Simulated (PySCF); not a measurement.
# FH3O3Si: fields and orbitals, part 3 of 3

For FH3O3Si, the scripts below analyse its density (charges, bond critical points, surface potential), see where an electron leaves and enters and measure its response to a uniform field.

PySCF 2.14.0; Gaussian basis, gas phase.

### Step 5. Response to an electric field (PBE0/def2-tzvp)

Contents of input.py:

```python
import numpy as np
from pyscf import gto, scf, dft
from pyscf.scf import atom_ks, atom_hf
from scipy.linalg import block_diag

def solve(mol, dm0=None, hcore=None):
    mf = (dft.UKS if mol.spin else dft.RKS)(mol, xc='pbe0')
    mf.grids.level = 3
    mf = mf.density_fit(auxbasis='def2-universal-jkfit')
    mf.conv_tol, mf.max_cycle = 1e-8, 80
    if hcore is not None:
        mf.get_hcore = lambda *args: hcore
    mf.kernel(dm0)
    if not mf.converged:
        mf = mf.newton().run(mf.mo_coeff, mf.mo_occ, max_cycle=30)
    assert mf.converged, 'SCF not converged'
    return mf

mol = gto.M(atom='''
O     -1.30932     0.82903     0.47150
Si    -0.00469    -0.00003     0.02993
O     -0.10017    -1.52772     0.52253
O      1.33445     0.69874     0.58304
F      0.08064     0.00000    -1.58309
H     -1.33479     1.77335     0.34860
H     -0.89682    -2.02641     0.36710
H      2.17196     0.25310     0.49656
''', basis='def2-tzvp', charge=0, spin=0, verbose=4)
field = np.array([0.004, 0.0, 0.0])  # atomic units
mol.set_common_orig(mol.atom_charges() @ mol.atom_coords() / mol.atom_charges().sum())
mf = solve(mol)
out = dict(dm0=mf.make_rdm1(), d0=mf.dip_moment(unit='AU'), e0=mf.e_tot)
for name, sign in (('p', 1), ('m', -1)):
    h = mf.get_hcore() + sign * np.einsum('x,xij->ij', field, mol.intor('int1e_r'))
    mi = solve(mol, mf.make_rdm1(), h)
    out.update({'dm' + name: mi.make_rdm1(), 'd' + name: mi.dip_moment(unit='AU'), 'e' + name: mi.e_tot})
# spherically averaged free atoms, for the promolecule
atm = atom_ks.get_atm_nrks(mol, xc='pbe0')
pro = block_diag(*[(atm[a[0]][2] * atm[a[0]][3]) @ atm[a[0]][2].T for a in mol._atom])
np.savez('result.npz', pro=pro, **out)
```

Run with:

```console
$ OMP_NUM_THREADS=1 python input.py
```

Log:

```text
[ENV] PYSCF_TMPDIR <dir>
[ENV] PYSCF_MAX_MEMORY 2200
[INPUT] verbose = 4
[INPUT] num. atoms = 8
[INPUT] num. electrons = 50
[INPUT] charge = 0
[INPUT] spin (= nelec alpha-beta = 2S) = 0
[INPUT] symmetry False subgroup None
[INPUT] Mole.unit = angstrom
[INPUT] Symbol           X                Y                Z      unit          X                Y                Z       unit  Magmom
[INPUT]  1 O     -1.309320000000   0.829030000000   0.471500000000 AA   -2.474256209416   1.566639649048   0.891005867732 Bohr   0.0
[INPUT]  2 Si    -0.004690000000  -0.000030000000   0.029930000000 AA   -0.008862815524  -0.000056691784   0.056559502908 Bohr   0.0
[INPUT]  3 O     -0.100170000000  -1.527720000000   0.522530000000 AA   -0.189293865898  -2.886972395021   0.987438591869 Bohr   0.0
[INPUT]  4 O      1.334450000000   0.698740000000   0.583040000000 AA    2.521745026926   1.320427232279   1.101785919666 Bohr   0.0
[INPUT]  5 F      0.080640000000   0.000000000000  -1.583090000000 AA    0.152387514685   0.000000000000  -2.991606530538 Bohr   0.0
[INPUT]  6 H     -1.334790000000   1.773350000000   0.348600000000 AA   -2.522387533808   3.351145822997   0.658758527023 Bohr   0.0
[INPUT]  7 H     -0.896820000000  -2.026410000000   0.367100000000 AA   -1.694744183032  -3.829359916080   0.693718460328 Bohr   0.0
[INPUT]  8 H      2.171960000000   0.253100000000   0.496560000000 AA    4.104409553510   0.478289682127   0.938362404414 Bohr   0.0

nuclear repulsion = 270.514689950932
number of shells = 69
number of NR pGTOs = 271
number of NR cGTOs = 179
basis = def2-tzvp
ecp = {}

******** <class 'pyscf.df.df_jk.DFRKS'> ********
method = DFRKS
initial guess = minao
damping factor = 0
level_shift factor = 0
DIIS = <class 'pyscf.scf.diis.CDIIS'>
diis_start_cycle = 1
diis_space = 8
diis_damp = 0
SCF conv_tol = 1e-08
SCF conv_tol_grad = None
SCF max_cycles = 80
direct_scf = False
XC library pyscf.dft.libxc version 7.0.0
    S. Lehtola, C. Steigemann, M. J.T. Oliveira, and M. A.L. Marques.,  SoftwareX 7, 1–5 (2018)
XC functionals = pbe0
    C. Adamo and V. Barone.,  J. Chem. Phys. 110, 6158 (1999)
    M. Ernzerhof and G. E. Scuseria.,  J. Chem. Phys. 110, 5029 (1999)
radial grids:
    Treutler-Ahlrichs [JCP 102, 346 (1995); DOI:10.1063/1.469408] (M4) radial grids

becke partition: Becke, JCP 88, 2547 (1988); DOI:10.1063/1.454033
pruning grids: <function nwchem_prune at 0xe9281dfa7100>
grids dens level: 3
symmetrized grids: False
atomic radii adjust function: <function treutler_atomic_radii_adjust at 0xe9281dfa7060>
small_rho_cutoff = 0
Set gradient conv threshold to 0.0001
Initial guess from minao.
tot grids = 105112
******** <class 'pyscf.df.df.DF'> ********
auxbasis = def2-universal-jkfit
init E= -617.28872610243
  HOMO = -0.461750272031796  LUMO = -0.0456837983941156  gap/eV = 11.32175
cycle= 1 E= -616.511914478177  delta_E= 0.777  |g|= 1.21  |ddm|= 2.37
  HOMO = -0.216136079060623  LUMO = 0.0415975869844237  gap/eV = 7.01329
cycle= 2 E= -616.297451567382  delta_E= 0.214  |g|= 1.67  |ddm|= 1.36
  HOMO = -0.360094434582457  LUMO = 0.0117917997212888  gap/eV = 10.11954
cycle= 3 E= -616.751469360476  delta_E= -0.454  |g|= 0.0575  |ddm|= 0.828
  HOMO = -0.35609610126979  LUMO = 0.0151375733416756  gap/eV = 10.10178
cycle= 4 E= -616.751809196897  delta_E= -0.00034  |g|= 0.043  |ddm|= 0.0447
  HOMO = -0.356376492887164  LUMO = 0.0152727333198869  gap/eV = 10.11309
cycle= 5 E= -616.752064993107  delta_E= -0.000256  |g|= 0.00734  |ddm|= 0.019
  HOMO = -0.356025946678156  LUMO = 0.015404810119226  gap/eV = 10.10715
cycle= 6 E= -616.752072864437  delta_E= -7.87e-06  |g|= 0.00141  |ddm|= 0.00449
  HOMO = -0.356215329152004  LUMO = 0.0153264097311237  gap/eV = 10.11017
cycle= 7 E= -616.752073222548  delta_E= -3.58e-07  |g|= 0.000222  |ddm|= 0.00121
  HOMO = -0.356209483194128  LUMO = 0.0153328584580126  gap/eV = 10.11018
cycle= 8 E= -616.75207323121  delta_E= -8.66e-09  |g|= 2.67e-05  |ddm|= 0.000189
  HOMO = -0.356208470898214  LUMO = 0.015333364725624  gap/eV = 10.11017
Extra cycle  E= -616.752073231159  delta_E= 5.02e-11  |g|= 3.39e-05  |ddm|= 3.22e-05
converged SCF energy = -616.752073231159
Dipole moment(X, Y, Z, A.U.): -0.02460,  0.00005,  0.13931

******** <class 'pyscf.df.df_jk.DFRKS'> ********
method = DFRKS
initial guess = minao
damping factor = 0
level_shift factor = 0
DIIS = <class 'pyscf.scf.diis.CDIIS'>
diis_start_cycle = 1
diis_space = 8
diis_damp = 0
SCF conv_tol = 1e-08
SCF conv_tol_grad = None
SCF max_cycles = 80
direct_scf = False
XC library pyscf.dft.libxc version 7.0.0
    S. Lehtola, C. Steigemann, M. J.T. Oliveira, and M. A.L. Marques.,  SoftwareX 7, 1–5 (2018)
XC functionals = pbe0
    C. Adamo and V. Barone.,  J. Chem. Phys. 110, 6158 (1999)
    M. Ernzerhof and G. E. Scuseria.,  J. Chem. Phys. 110, 5029 (1999)
radial grids:
    Treutler-Ahlrichs [JCP 102, 346 (1995); DOI:10.1063/1.469408] (M4) radial grids

becke partition: Becke, JCP 88, 2547 (1988); DOI:10.1063/1.454033
pruning grids: <function nwchem_prune at 0xe9281dfa7100>
grids dens level: 3
symmetrized grids: False
atomic radii adjust function: <function treutler_atomic_radii_adjust at 0xe9281dfa7060>
small_rho_cutoff = 0
Overwritten attributes  get_hcore  of <class 'pyscf.df.df_jk.DFRKS'>
Set gradient conv threshold to 0.0001
tot grids = 105112
******** <class 'pyscf.df.df.DF'> ********
auxbasis = def2-universal-jkfit
init E= -616.751974817586
  HOMO = -0.350142414760394  LUMO = 0.0120210240443116  gap/eV = 9.85497
cycle= 1 E= -616.752193056519  delta_E= -0.000218  |g|= 0.0134  |ddm|= 0.0611
  HOMO = -0.353340538430903  LUMO = 0.0131252679868678  gap/eV = 9.97204
cycle= 2 E= -616.752183200602  delta_E= 9.86e-06  |g|= 0.0168  |ddm|= 0.018
  HOMO = -0.352181780064056  LUMO = 0.0129114836696234  gap/eV = 9.93469
cycle= 3 E= -616.752230532339  delta_E= -4.73e-05  |g|= 0.00269  |ddm|= 0.00876
  HOMO = -0.352174743418026  LUMO = 0.0128504697268989  gap/eV = 9.93284
cycle= 4 E= -616.752231705556  delta_E= -1.17e-06  |g|= 0.000208  |ddm|= 0.00141
  HOMO = -0.352162531563075  LUMO = 0.0128457308673725  gap/eV = 9.93238
cycle= 5 E= -616.752231713201  delta_E= -7.65e-09  |g|= 4.02e-05  |ddm|= 0.000126
  HOMO = -0.352158442463236  LUMO = 0.0128465654200197  gap/eV = 9.93229
Extra cycle  E= -616.752231713249  delta_E= -4.82e-11  |g|= 3.92e-05  |ddm|= 3.8e-05
converged SCF energy = -616.752231713249
Dipole moment(X, Y, Z, A.U.):  0.10380,  0.00014,  0.13983

******** <class 'pyscf.df.df_jk.DFRKS'> ********
method = DFRKS
initial guess = minao
damping factor = 0
level_shift factor = 0
DIIS = <class 'pyscf.scf.diis.CDIIS'>
diis_start_cycle = 1
diis_space = 8
diis_damp = 0
SCF conv_tol = 1e-08
SCF conv_tol_grad = None
SCF max_cycles = 80
direct_scf = False
XC library pyscf.dft.libxc version 7.0.0
    S. Lehtola, C. Steigemann, M. J.T. Oliveira, and M. A.L. Marques.,  SoftwareX 7, 1–5 (2018)
XC functionals = pbe0
    C. Adamo and V. Barone.,  J. Chem. Phys. 110, 6158 (1999)
    M. Ernzerhof and G. E. Scuseria.,  J. Chem. Phys. 110, 5029 (1999)
radial grids:
    Treutler-Ahlrichs [JCP 102, 346 (1995); DOI:10.1063/1.469408] (M4) radial grids

becke partition: Becke, JCP 88, 2547 (1988); DOI:10.1063/1.454033
...
  HOMO = -0.353546118917802  LUMO = 0.0126908158690371  gap/eV = 9.96581
cycle= 4 E= -616.752428964013  delta_E= -1.19e-06  |g|= 0.00021  |ddm|= 0.00142
  HOMO = -0.353528812418551  LUMO = 0.0126853640727866  gap/eV = 9.96520
cycle= 5 E= -616.752428971948  delta_E= -7.94e-09  |g|= 3.45e-05  |ddm|= 0.000128
  HOMO = -0.353528397226946  LUMO = 0.0126859505723336  gap/eV = 9.96520
Extra cycle  E= -616.752428972055  delta_E= -1.07e-10  |g|= 2.69e-05  |ddm|= 3.35e-05
converged SCF energy = -616.752428972055
Dipole moment(X, Y, Z, A.U.): -0.15334,  0.00022,  0.13875
Spherically averaged atomic KS for {'O', 'H', 'Si', 'F'}

******** <class 'pyscf.scf.atom_ks.AtomSphAverageRKS'> ********
method = AtomSphAverageRKS
initial guess = vsap
damping factor = 0
level_shift factor = 0
diis_start_cycle = 1
diis_space = 12
SCF conv_tol = 1e-09
SCF conv_tol_grad = None
SCF max_cycles = 50
direct_scf = True
direct_scf_tol = 1e-13
XC library pyscf.dft.libxc version 7.0.0
    S. Lehtola, C. Steigemann, M. J.T. Oliveira, and M. A.L. Marques.,  SoftwareX 7, 1–5 (2018)
XC functionals = pbe0
    C. Adamo and V. Barone.,  J. Chem. Phys. 110, 6158 (1999)
    M. Ernzerhof and G. E. Scuseria.,  J. Chem. Phys. 110, 5029 (1999)
radial grids:
    Treutler-Ahlrichs [JCP 102, 346 (1995); DOI:10.1063/1.469408] (M4) radial grids

becke partition: Becke, JCP 88, 2547 (1988); DOI:10.1063/1.454033
pruning grids: <function nwchem_prune at 0xe9281dfa7100>
grids dens level: 3
symmetrized grids: False
atomic radii adjust function: <function treutler_atomic_radii_adjust at 0xe9281dfa7060>
User specified grid scheme (100, 434)
small_rho_cutoff = 0
Set gradient conv threshold to 3.16228e-05
tot grids = 24752
init E= 195.680705903598
cycle= 1 E= 195.677034201178  delta_E= -0.00367  |g|=    0  |ddm|= 0.105
cycle= 2 E= 195.676977801748  delta_E= -5.64e-05  |g|=    0  |ddm|= 0.0355
cycle= 3 E= 195.676732654464  delta_E= -0.000245  |g|=    0  |ddm|= 0.0185
cycle= 4 E= 195.676732488694  delta_E= -1.66e-07  |g|=    0  |ddm|= 0.002
cycle= 5 E= 195.676731747592  delta_E= -7.41e-07  |g|=    0  |ddm|= 0.00101
cycle= 6 E= 195.676731747184  delta_E= -4.08e-10  |g|=    0  |ddm|= 9.91e-05
Extra cycle  E= 195.676731746857  delta_E= -3.28e-10  |g|=    0  |ddm|= 9.12e-05
Atomic HF for atom  O  converged. SCF energy = 195.676731746857

******** <class 'pyscf.scf.atom_ks.AtomSphAverageRKS'> ********
method = AtomSphAverageRKS
initial guess = vsap
damping factor = 0
level_shift factor = 0
diis_start_cycle = 1
diis_space = 12
SCF conv_tol = 1e-09
SCF conv_tol_grad = None
SCF max_cycles = 50
direct_scf = True
direct_scf_tol = 1e-13
XC library pyscf.dft.libxc version 7.0.0
    S. Lehtola, C. Steigemann, M. J.T. Oliveira, and M. A.L. Marques.,  SoftwareX 7, 1–5 (2018)
XC functionals = pbe0
    C. Adamo and V. Barone.,  J. Chem. Phys. 110, 6158 (1999)
    M. Ernzerhof and G. E. Scuseria.,  J. Chem. Phys. 110, 5029 (1999)
radial grids:
    Treutler-Ahlrichs [JCP 102, 346 (1995); DOI:10.1063/1.469408] (M4) radial grids

becke partition: Becke, JCP 88, 2547 (1988); DOI:10.1063/1.454033
pruning grids: <function nwchem_prune at 0xe9281dfa7100>
grids dens level: 3
symmetrized grids: False
atomic radii adjust function: <function treutler_atomic_radii_adjust at 0xe9281dfa7060>
User specified grid scheme (100, 434)
small_rho_cutoff = 0
Set gradient conv threshold to 3.16228e-05
tot grids = 24008
init E= -18.6488926961633
cycle= 1 E= -18.6549783184245  delta_E= -0.00609  |g|=    0  |ddm|= 0.194
cycle= 2 E= -18.6554066147976  delta_E= -0.000428  |g|=    0  |ddm|= 0.0854
cycle= 3 E= -18.6555257151286  delta_E= -0.000119  |g|=    0  |ddm|= 0.0394
cycle= 4 E= -18.6555519974689  delta_E= -2.63e-05  |g|=    0  |ddm|= 0.0207
cycle= 5 E= -18.6555597910321  delta_E= -7.79e-06  |g|=    0  |ddm|= 0.0104
cycle= 6 E= -18.6555612923848  delta_E= -1.5e-06  |g|=    0  |ddm|= 0.00502
cycle= 7 E= -18.6555617381138  delta_E= -4.46e-07  |g|=    0  |ddm|= 0.00252
cycle= 8 E= -18.6555618237465  delta_E= -8.56e-08  |g|=    0  |ddm|= 0.0012
cycle= 9 E= -18.6555618491694  delta_E= -2.54e-08  |g|=    0  |ddm|= 0.000603
cycle= 10 E= -18.655561854053  delta_E= -4.88e-09  |g|=    0  |ddm|= 0.000288
cycle= 11 E= -18.6555618555028  delta_E= -1.45e-09  |g|=    0  |ddm|= 0.000144
cycle= 12 E= -18.6555618558438  delta_E= -3.41e-10  |g|=    0  |ddm|= 6.03e-05
Extra cycle  E= -18.6555618558743  delta_E= -3.06e-11  |g|=    0  |ddm|= 2.29e-05
Atomic HF for atom  Si  converged. SCF energy = -18.6555618558743

******** <class 'pyscf.scf.atom_ks.AtomSphAverageRKS'> ********
method = AtomSphAverageRKS
initial guess = vsap
damping factor = 0
level_shift factor = 0
diis_start_cycle = 1
diis_space = 12
SCF conv_tol = 1e-09
SCF conv_tol_grad = None
SCF max_cycles = 50
direct_scf = True
direct_scf_tol = 1e-13
XC library pyscf.dft.libxc version 7.0.0
    S. Lehtola, C. Steigemann, M. J.T. Oliveira, and M. A.L. Marques.,  SoftwareX 7, 1–5 (2018)
XC functionals = pbe0
    C. Adamo and V. Barone.,  J. Chem. Phys. 110, 6158 (1999)
    M. Ernzerhof and G. E. Scuseria.,  J. Chem. Phys. 110, 5029 (1999)
radial grids:
    Treutler-Ahlrichs [JCP 102, 346 (1995); DOI:10.1063/1.469408] (M4) radial grids

becke partition: Becke, JCP 88, 2547 (1988); DOI:10.1063/1.454033
pruning grids: <function nwchem_prune at 0xe9281dfa7100>
grids dens level: 3
symmetrized grids: False
atomic radii adjust function: <function treutler_atomic_radii_adjust at 0xe9281dfa7060>
User specified grid scheme (100, 434)
small_rho_cutoff = 0
Set gradient conv threshold to 3.16228e-05
tot grids = 25232
init E= 170.948282634656
cycle= 1 E= 170.944161754281  delta_E= -0.00412  |g|=    0  |ddm|= 0.133
cycle= 2 E= 170.944159488877  delta_E= -2.27e-06  |g|=    0  |ddm|= 0.0638
cycle= 3 E= 170.943186277975  delta_E= -0.000973  |g|=    0  |ddm|= 0.0323
cycle= 4 E= 170.943186274175  delta_E= -3.8e-09  |g|=    0  |ddm|= 0.000212
cycle= 5 E= 170.943186266685  delta_E= -7.49e-09  |g|=    0  |ddm|= 8.97e-05
cycle= 6 E= 170.943186266824  delta_E= 1.39e-10  |g|=    0  |ddm|= 1.41e-05
Extra cycle  E= 170.943186266822  delta_E= -1.51e-12  |g|=    0  |ddm|= 2.46e-05
Atomic HF for atom  F  converged. SCF energy = 170.943186266822

******** <class 'pyscf.scf.atom_ks.AtomSphAverageRKS'> ********
method = AtomSphAverageRKS
initial guess = vsap
damping factor = 0
level_shift factor = 0
diis_start_cycle = 1
diis_space = 12
SCF conv_tol = 1e-09
SCF conv_tol_grad = None
SCF max_cycles = 50
direct_scf = True
direct_scf_tol = 1e-13
XC library pyscf.dft.libxc version 7.0.0
    S. Lehtola, C. Steigemann, M. J.T. Oliveira, and M. A.L. Marques.,  SoftwareX 7, 1–5 (2018)
XC functionals = pbe0
    C. Adamo and V. Barone.,  J. Chem. Phys. 110, 6158 (1999)
    M. Ernzerhof and G. E. Scuseria.,  J. Chem. Phys. 110, 5029 (1999)
radial grids:
    Treutler-Ahlrichs [JCP 102, 346 (1995); DOI:10.1063/1.469408] (M4) radial grids

becke partition: Becke, JCP 88, 2547 (1988); DOI:10.1063/1.454033
pruning grids: <function nwchem_prune at 0xe9281dfa7100>
grids dens level: 3
symmetrized grids: False
atomic radii adjust function: <function treutler_atomic_radii_adjust at 0xe9281dfa7060>
User specified grid scheme (100, 434)
small_rho_cutoff = 0
Set gradient conv threshold to 3.16228e-05
tot grids = 26240
init E= 270.089966949186
cycle= 1 E= 270.079291779938  delta_E= -0.0107  |g|=    0  |ddm|= 0.281
cycle= 2 E= 270.079233782929  delta_E= -5.8e-05  |g|=    0  |ddm|= 0.0157
cycle= 3 E= 270.079233341182  delta_E= -4.42e-07  |g|=    0  |ddm|= 0.00174
cycle= 4 E= 270.07923333791  delta_E= -3.27e-09  |g|=    0  |ddm|= 0.000124
cycle= 5 E= 270.079233337891  delta_E= -1.94e-11  |g|=    0  |ddm|= 6.32e-06
Extra cycle  E= 270.079233337886  delta_E= -5.06e-12  |g|=    0  |ddm|= 5.82e-06
Atomic HF for atom  H  converged. SCF energy = 270.079233337886
```

Wall time 62 s (1 thread of Arm Neoverse N1, shared host); peak memory 0.78 GiB.

### Step 6. What the saved matrices give

Change of the density in a field of 0.21 V/Å.

The induced dipole is 0.33 D (along the field); α along this axis, from the fields in both directions, is 32 bohr³ (4.8 Å³).

Electrons gather most on O1 (Hirshfeld charge changes by −0.006 e) and leave H8 most (+0.007 e); 0.036 electrons are displaced in all.

### Step 7. Summary of results

The summary covers parts 1 to 3.

```
                                       quantity           value
                 dipole moment (PBE0/def2-tzvp)          0.36 D
                    HOMO, LUMO (PBE0/def2-tzvp)  -9.69, 0.42 eV
polarisability along the field (PBE0/def2-tzvp)      32.1 bohr³
```

In words: At PBE0/def2-tzvp: The highest Hirshfeld charge is on Si2 (+0.57 e), the lowest on O1, O3 and O4 (−0.31 e). All values hold at the given geometry, in the gas phase.
